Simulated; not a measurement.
# BaSn2: stress in a strained cell

BaSn2 is deformed so: zz strain of +2 %. What stress and forces result, by LAPW, PAW and all-electron datasets made for the crystal?

Method: DFT LDA, scalar-relativistic.

### Step 1. The starting structure

The structure is trigonal, space group P-3m1 (No. 164). The conventional cell has a = 4.652 Å, b = 4.652 Å, c = 5.546 Å, α = 90.00°, β = 90.00°, γ = 120.00°. Around Ba (site symmetry -3m) lie 6 Sn at 3.47 Å. Sn (site symmetry 3m) is surrounded by 3 Sn at 2.92 Å.

As a file:

```cif
data_structure
_symmetry_space_group_name_H-M 'P 1'
_symmetry_Int_Tables_number 1
_cell_length_a 4.6520
_cell_length_b 4.6520
_cell_length_c 5.5460
_cell_angle_alpha 90.000
_cell_angle_beta 90.000
_cell_angle_gamma 120.000
_cell_volume 103.94
loop_
_atom_site_label
_atom_site_type_symbol
_atom_site_fract_x
_atom_site_fract_y
_atom_site_fract_z
_atom_site_occupancy
Ba1 Ba 0.00000 0.00000 0.50000 1
Sn1 Sn 0.66667 0.33333 0.89694 1
Sn2 Sn 0.33333 0.66667 0.10306 1
```

Atoms are numbered in the order of the input: Ba1, Sn2, Sn3.

### Step 2. The deformed structure

Space group P-3m1 before, P-3m1 after.

### Step 3. LAPW, all electrons

Contents of input.yaml:

```yaml
crystal:
  lattice:
    - [4.6519999227, 0.0, 0.0]
    - [-2.3259999614, 4.0287501115, 0.0]
    - [0.0, 0.0, 5.65692]
  atoms:
    - { symbol: Ba, position: [0.0, 0.0, 0.5] }
    - { symbol: Sn, position: [0.6666666667, 0.3333333333, 0.89694] }
    - { symbol: Sn, position: [0.3333333333, 0.6666666667, 0.10306] }
kpoints:
  mp_grid: { grid: [8, 8, 6] }
  band_path:
    path:
      - [0.0, 0.0, 0.0]
      - [0.5, 0.0, 0.0]
      - [0.3333333333, 0.3333333333, 0.0]
      - [0.0, 0.0, 0.0]
      - [0.0, 0.0, 0.5]
      - [0.5, 0.0, 0.5]
      - [0.3333333333, 0.3333333333, 0.5]
      - [0.0, 0.0, 0.5]
      - [0.5, 0.0, 0.5]
    npoints: 5
scf:
  occupations: { method: fermi_dirac, width: 0.08 }
hamiltonian:
  xc: lda
  pseudopotentials: { kind: all_electron, lapw: { basis_error: 0.0005 } }
output:
  forces: true
  stress: true
  eigenvalues: true
```

Launch:

```sh
$ dft run input.yaml --threads 1 --pin off --max-ram 4096MiB --backend cpu --events-out ev --progress --plain --runs-dir out
```

Log (excerpt; [...] marks lines left out):

```text
LAPW: plane waves up to 8.071 Å⁻¹, error target 5.0e-4 eV per atom; small_component_spin mean_spin; Sn in spheres of 1.464 Å, 22 of its electrons in bands, Dirac shells []; Ba in spheres of 1.464 Å, 28 of its electrons in bands, Dirac shells []
[...]
Pseudopotentials: kind: all_electron
Pseudopotential: Ba, LAPW, valence charge 28, Koelling and Harmon's equation, gaussian nucleus
Pseudopotential: Sn, LAPW, valence charge 22, Koelling and Harmon's equation, gaussian nucleus
Functional definition: SPW92
[...]
Crystal: 3 atoms, lattice volume = 106.021 Å³
Basis set: ecut = 248.18384076088935 eV, 921 PW (Γ), exchange–correlation at level 2
Bands: 44, of which v1, the nominal top of the filled ones, is band 36 counted from 1 (35 counted from 0)
Symmetry: 12 space group operations
Space group: P-3m1 (ITA 164), of the structure as read, at distance tolerance 4.7e-5 Å
k-points: 50 of 384
[...]
SCF iter   1: F=—  HF=-557094.406299 eV  |F-HF|=—  |Δ(HF+E_count)|=         —  Δρ=1.31e-2  dr2=2.89e-1  ethr=4.01e-4  ⟨swp⟩=2.8  Hψ=14220  notcnv=0
[...]
the basis was enlarged: its passes take 199.5 KiB over the memory plan, 1 of 1 planned eigensolver slots
[...]
SCF iter   8: F=-557094.292878 eV  HF=-557094.292878 eV  |F-HF|=3.03e-9  |Δ(HF+E_count)|=   4.10e-8  Δρ=2.96e-6  dr2=1.36e-8  ethr=1.22e-9  ⟨swp⟩=3.0  Hψ=6634  notcnv=0
[...]
NSCF: frozen V_eff on 41 k-points
SCF converged after 8 iterations
Free energy (F): -557094.292878 eV
[...]
E sigma→0 (E₀):  -557094.289468 eV
Entropy (-TS):   -0.006820 eV (-2.273 meV/atom)
Fermi energy:    11.481225 eV
[...]
--- Forces (eV/Å), atoms counted from 1 ---
  atom   1  Ba     0.00000000     0.00000000     0.00000000
  atom   2  Sn    -0.00000000    -0.00000000     0.00658778
  atom   3  Sn     0.00000000     0.00000000    -0.00658778
[...]
--- Stress (GPa, compression-positive) ---
       -1.665568      -0.000000      -0.000000
        0.000000      -1.665568       0.000000
       -0.000000       0.000000      -2.685500
  P = ⅓ Tr σ = -2.0055 GPa (-20.055 kbar)
--- Band table (eV; the first three rows and the last of 50) ---
[...]
```

Wall time 57 s (1 thread of Arm Neoverse V2, shared host); peak memory 0.56 GiB.

Read from it: pressure -2.01 GPa; no gap; largest force 0.007 eV/Å.

### Step 4. PAW with frozen cores

Contents of input.yaml:

```yaml
crystal:
  lattice:
    - [4.6519999227, 0.0, 0.0]
    - [-2.3259999614, 4.0287501115, 0.0]
    - [0.0, 0.0, 5.65692]
  atoms:
    - { symbol: Ba, position: [0.0, 0.0, 0.5] }
    - { symbol: Sn, position: [0.6666666667, 0.3333333333, 0.89694] }
    - { symbol: Sn, position: [0.3333333333, 0.6666666667, 0.10306] }
kpoints:
  mp_grid: { grid: [8, 8, 6] }
scf:
  occupations: { method: fermi_dirac, width: 0.08 }
hamiltonian:
  xc: lda
  pseudopotentials: { kind: paw }
output:
  forces: true
  stress: true
  eigenvalues: true
  efg: { contact_densities: true }
  write_density: true
  write_potential: true
  elf: true
  volumetric_format: npy
```

Launch:

```sh
$ dft run input.yaml --threads 1 --pin off --max-ram 4096MiB --backend cpu --events-out ev --progress --plain --runs-dir out
```

Log (excerpt; [...] marks lines left out):

```text
Sn, Ba: output.efg is read without spin–orbit coupling, which moves field gradients at and beside such atoms by some per cent and up to a factor of two; PAW files take it under magnetization.noncollinear and magnetization.spin_orbit
[...]
Pseudopotentials: kind: paw
Pseudopotential: Ba, paw, valence charge 10, recommended cutoff 420 eV (normal)
Pseudopotential: Sn, paw, valence charge 14, recommended cutoff 420 eV (normal)
[... 1 set-up line as earlier in the session ...]
[...]
Crystal: 3 atoms, lattice volume = 106.021 Å³
Basis set: ecut = 420 eV, 2101 PW (Γ)
Bands: 23, of which v1, the nominal top of the filled ones, is band 19 counted from 1 (18 counted from 0)
[... 2 set-up lines as earlier in the session ...]
k-points: 50 of 384
[...]
  atom   2  Sn     0.00000000     0.00000000     0.00685598
  atom   3  Sn    -0.00000000    -0.00000000    -0.00685598
[...]
--- Stress (GPa, compression-positive) ---
       -1.670205      -0.000000      -0.000000
        0.000000      -1.670205       0.000000
       -0.000000       0.000000      -2.687920
  P = ⅓ Tr σ = -2.0094 GPa (-20.094 kbar)
--- PAW observables at the nuclei: V_zz in 10²¹ V/m², potentials from the cell's mean, atoms counted from 1 ---
  atom   1  Ba V_zz =    +3.321646   η = 0.0000   by run symmetry: allowed
            electrostatic potential = -9623.410300 V   contact ρ = 2057500.969453 e/Å³
  atom   2  Sn V_zz =    -6.279444   η = 0.0000   by run symmetry: allowed
            electrostatic potential = -8172.247025 V   contact ρ = 1231465.005233 e/Å³
  atom   3  Sn V_zz =    -6.279444   η = 0.0000   by run symmetry: allowed
            electrostatic potential = -8172.247025 V   contact ρ = 1231465.005233 e/Å³
--- Band table (eV; the first three rows and the last of 50) ---
[... band rows left out ...]
[...]
```

It took 12 s on 1 thread of Arm Neoverse V2, shared host; peak memory 0.47 GiB.

In short: pressure -2.01 GPa; no gap; largest force 0.007 eV/Å; Vzz Ba1 3.32 (η = 0.00), Sn2 -6.28 (η = 0.00) (10²¹ V/m²).

Density in a lattice plane of the grid's cell (edges 4.65 and 5.66 Å, at 0.000 of the third edge), which holds Ba.

Ten even steps from ' ' (0.03 e/Å³) to '@' (1.32 e/Å³):
```
              ..............            
              ..............            
                ..........              
                  ......                
..                                      
----::..                          ..::--
%%##**==::                      ::==**##
@@@@@@##==..                  ..==##@@@@
==**@@@@**::                  ::**@@@@**
..--%%@@**::..              ..::**@@%%--
==**@@@@**::                  ::**@@@@**
@@@@@@##==..                  ..==##@@@@
%%##**==::                      ::==**##
----::..                          ..::--
..                                      
                  ......                
                ..........              
              ..............            
              ..............            
              ......::......            
```
Columns run along the first of these edges and rows up along the second, over one cell in 20 and 20 even steps from the bottom left corner. Atoms in the plane (fractional): Ba at (0.00, 0.50).

ELF in the same plane.

Ten even steps from '0' (0.03) to '9' (0.87):
```
00012345566655432100
00012345555555432100
00001245555555421000
00000134555554310000
33210013555553100123
88742002345432002478
99986200234320026899
67998510012100158997
01699730000000379961
00499830000000389940
01699730000000379961
67998510012100158997
99986200234320026899
88742002345432002478
33210013555553100123
00000134555554310000
00001245555555421000
00012345555555432100
00012345566655432100
00012345666665432100
```
Columns run along the first of these edges and rows up along the second, over one cell in 20 and 20 even steps from the bottom left corner. Atoms in the plane (fractional): Ba at (0.00, 0.50).

Both are smooth fields of the valence electrons: close to the nuclei they are not physical.

The highest ELF values outside the cores: 0.75 beside Sn, off the lines to its neighbours, 1.6 Å from Sn; 0.56 on the Sn–Sn line, 1.5 Å from Sn.

### Step 5. All-electron PAW on datasets made for the crystal

input.yaml, as its differences from that of step 4:

```diff
@@ -15,3 +15,3 @@
   xc: lda
-  pseudopotentials: { kind: paw }
+  pseudopotentials: { kind: all_electron, datasets: crystal }
 output:
@@ -21,5 +21 @@
   efg: { contact_densities: true }
-  write_density: true
-  write_potential: true
-  elf: true
-  volumetric_format: npy
```

Launch:

```sh
$ dft run input.yaml --threads 1 --pin off --max-ram 4096MiB --backend cpu --events-out ev --progress --plain --runs-dir out
```

Log (excerpt; [...] marks lines left out):

```text
[...]
band count auto-derived: 24 (N_el = 38.0; filled up to band 19; 23 by the electrons, moments and atoms)
Sn, Ba: output.efg is read without spin–orbit coupling, which moves field gradients at and beside such atoms by some per cent and up to a factor of two; PAW files take it under magnetization.noncollinear and magnetization.spin_orbit
[...]
[... 1 set-up line as earlier in the session ...]
Pseudopotential: Ba, paw, valence charge 10, recommended cutoff 240 eV (normal), Koelling and Harmon's equation, gaussian nucleus
Pseudopotential: Sn, paw, valence charge 14, recommended cutoff 240 eV (normal), Koelling and Harmon's equation, gaussian nucleus
[... 1 set-up line as earlier in the session ...]
[...]
Crystal: 3 atoms, lattice volume = 106.021 Å³
Basis set: ecut = 240 eV, 921 PW (Γ)
Bands: 24, of which v1, the nominal top of the filled ones, is band 19 counted from 1 (18 counted from 0)
[...]
  atom   2  Sn     0.00000000     0.00000000     0.00653569
  atom   3  Sn    -0.00000000    -0.00000000    -0.00653569
[...]
--- Stress (GPa, compression-positive) ---
       -1.665993       0.000000      -0.000000
        0.000000      -1.665993       0.000000
       -0.000000       0.000000      -2.686045
  P = ⅓ Tr σ = -2.0060 GPa (-20.060 kbar)
--- PAW observables at the nuclei: V_zz in 10²¹ V/m², potentials from the cell's mean, atoms counted from 1 ---
  atom   1  Ba V_zz =    +3.379515   η = 0.0000   by run symmetry: allowed
            electrostatic potential = -9618.456433 V   contact ρ = 2057086.377044 e/Å³
  atom   2  Sn V_zz =    -6.230242   η = 0.0000   by run symmetry: allowed
            electrostatic potential = -8168.244605 V   contact ρ = 1231347.464881 e/Å³
  atom   3  Sn V_zz =    -6.230242   η = 0.0000   by run symmetry: allowed
            electrostatic potential = -8168.244605 V   contact ρ = 1231347.464881 e/Å³
--- Band table (eV; the first three rows and the last of 50) ---
[... band rows left out ...]
[...]
```

It took 14 s on 1 thread of Arm Neoverse V2, shared host; peak memory 0.57 GiB.

In short: pressure -2.01 GPa; no gap; largest force 0.007 eV/Å; Vzz Ba1 3.38 (η = 0.00), Sn2 -6.23 (η = 0.00) (10²¹ V/m²).

### Step 6. Stress and forces compared

Stress (GPa, compression positive):

| method | xx | yy | zz | yz | xz | xy |
| --- | --- | --- | --- | --- | --- | --- |
| LAPW | -1.67 | -1.67 | -2.69 | 0.00 | 0.00 | 0.00 |
| PAW | -1.67 | -1.67 | -2.69 | 0.00 | 0.00 | 0.00 |
| crystal datasets | -1.67 | -1.67 | -2.69 | 0.00 | 0.00 | 0.00 |

Forces (eV/Å):

| atom | LAPW x | LAPW y | LAPW z | PAW x | PAW y | PAW z | crystal datasets x | crystal datasets y | crystal datasets z |
| --- | --- | --- | --- | --- | --- | --- | --- | --- | --- |
| Ba1 | 0.000 | 0.000 | 0.000 | 0.000 | 0.000 | 0.000 | 0.000 | 0.000 | 0.000 |
| Sn2 | 0.000 | 0.000 | 0.007 | 0.000 | 0.000 | 0.007 | 0.000 | 0.000 | 0.007 |
| Sn3 | 0.000 | 0.000 | -0.007 | 0.000 | 0.000 | -0.007 | 0.000 | 0.000 | -0.007 |

```
          method  pressure (GPa)  largest force (eV/Å)  Vzz Ba1 (10²¹ V/m²)  Vzz Sn2 (10²¹ V/m²)  SCF cycles, all passes
            LAPW           -2.01                 0.007                    –                    –                       8
             PAW           -2.01                 0.007                 3.32                -6.28                       7
crystal datasets           -2.01                 0.007                 3.38                -6.23                       8
```

### Step 7. What came out

```
                                 quantity                                              value
                                 pressure  LAPW -2.01, PAW -2.01, crystal datasets -2.01 GPa
largest shear or deviatoric stress (LAPW)                                           0.68 GPa
```

In words: The largest part of the stress beyond the pressure is 0.68 GPa in size, in the zz component; the atoms are carried along and not relaxed. No run of the undeformed cell stands beside it, so the pressure holds what the given cell had before the change. PAW: stress within 0.01 GPa of LAPW. Crystal datasets: stress within 0.01 GPa of LAPW. Spin-orbit coupling is left out, though the cell holds Ba; in elements this heavy it can shift bands and gaps by tenths of an eV.
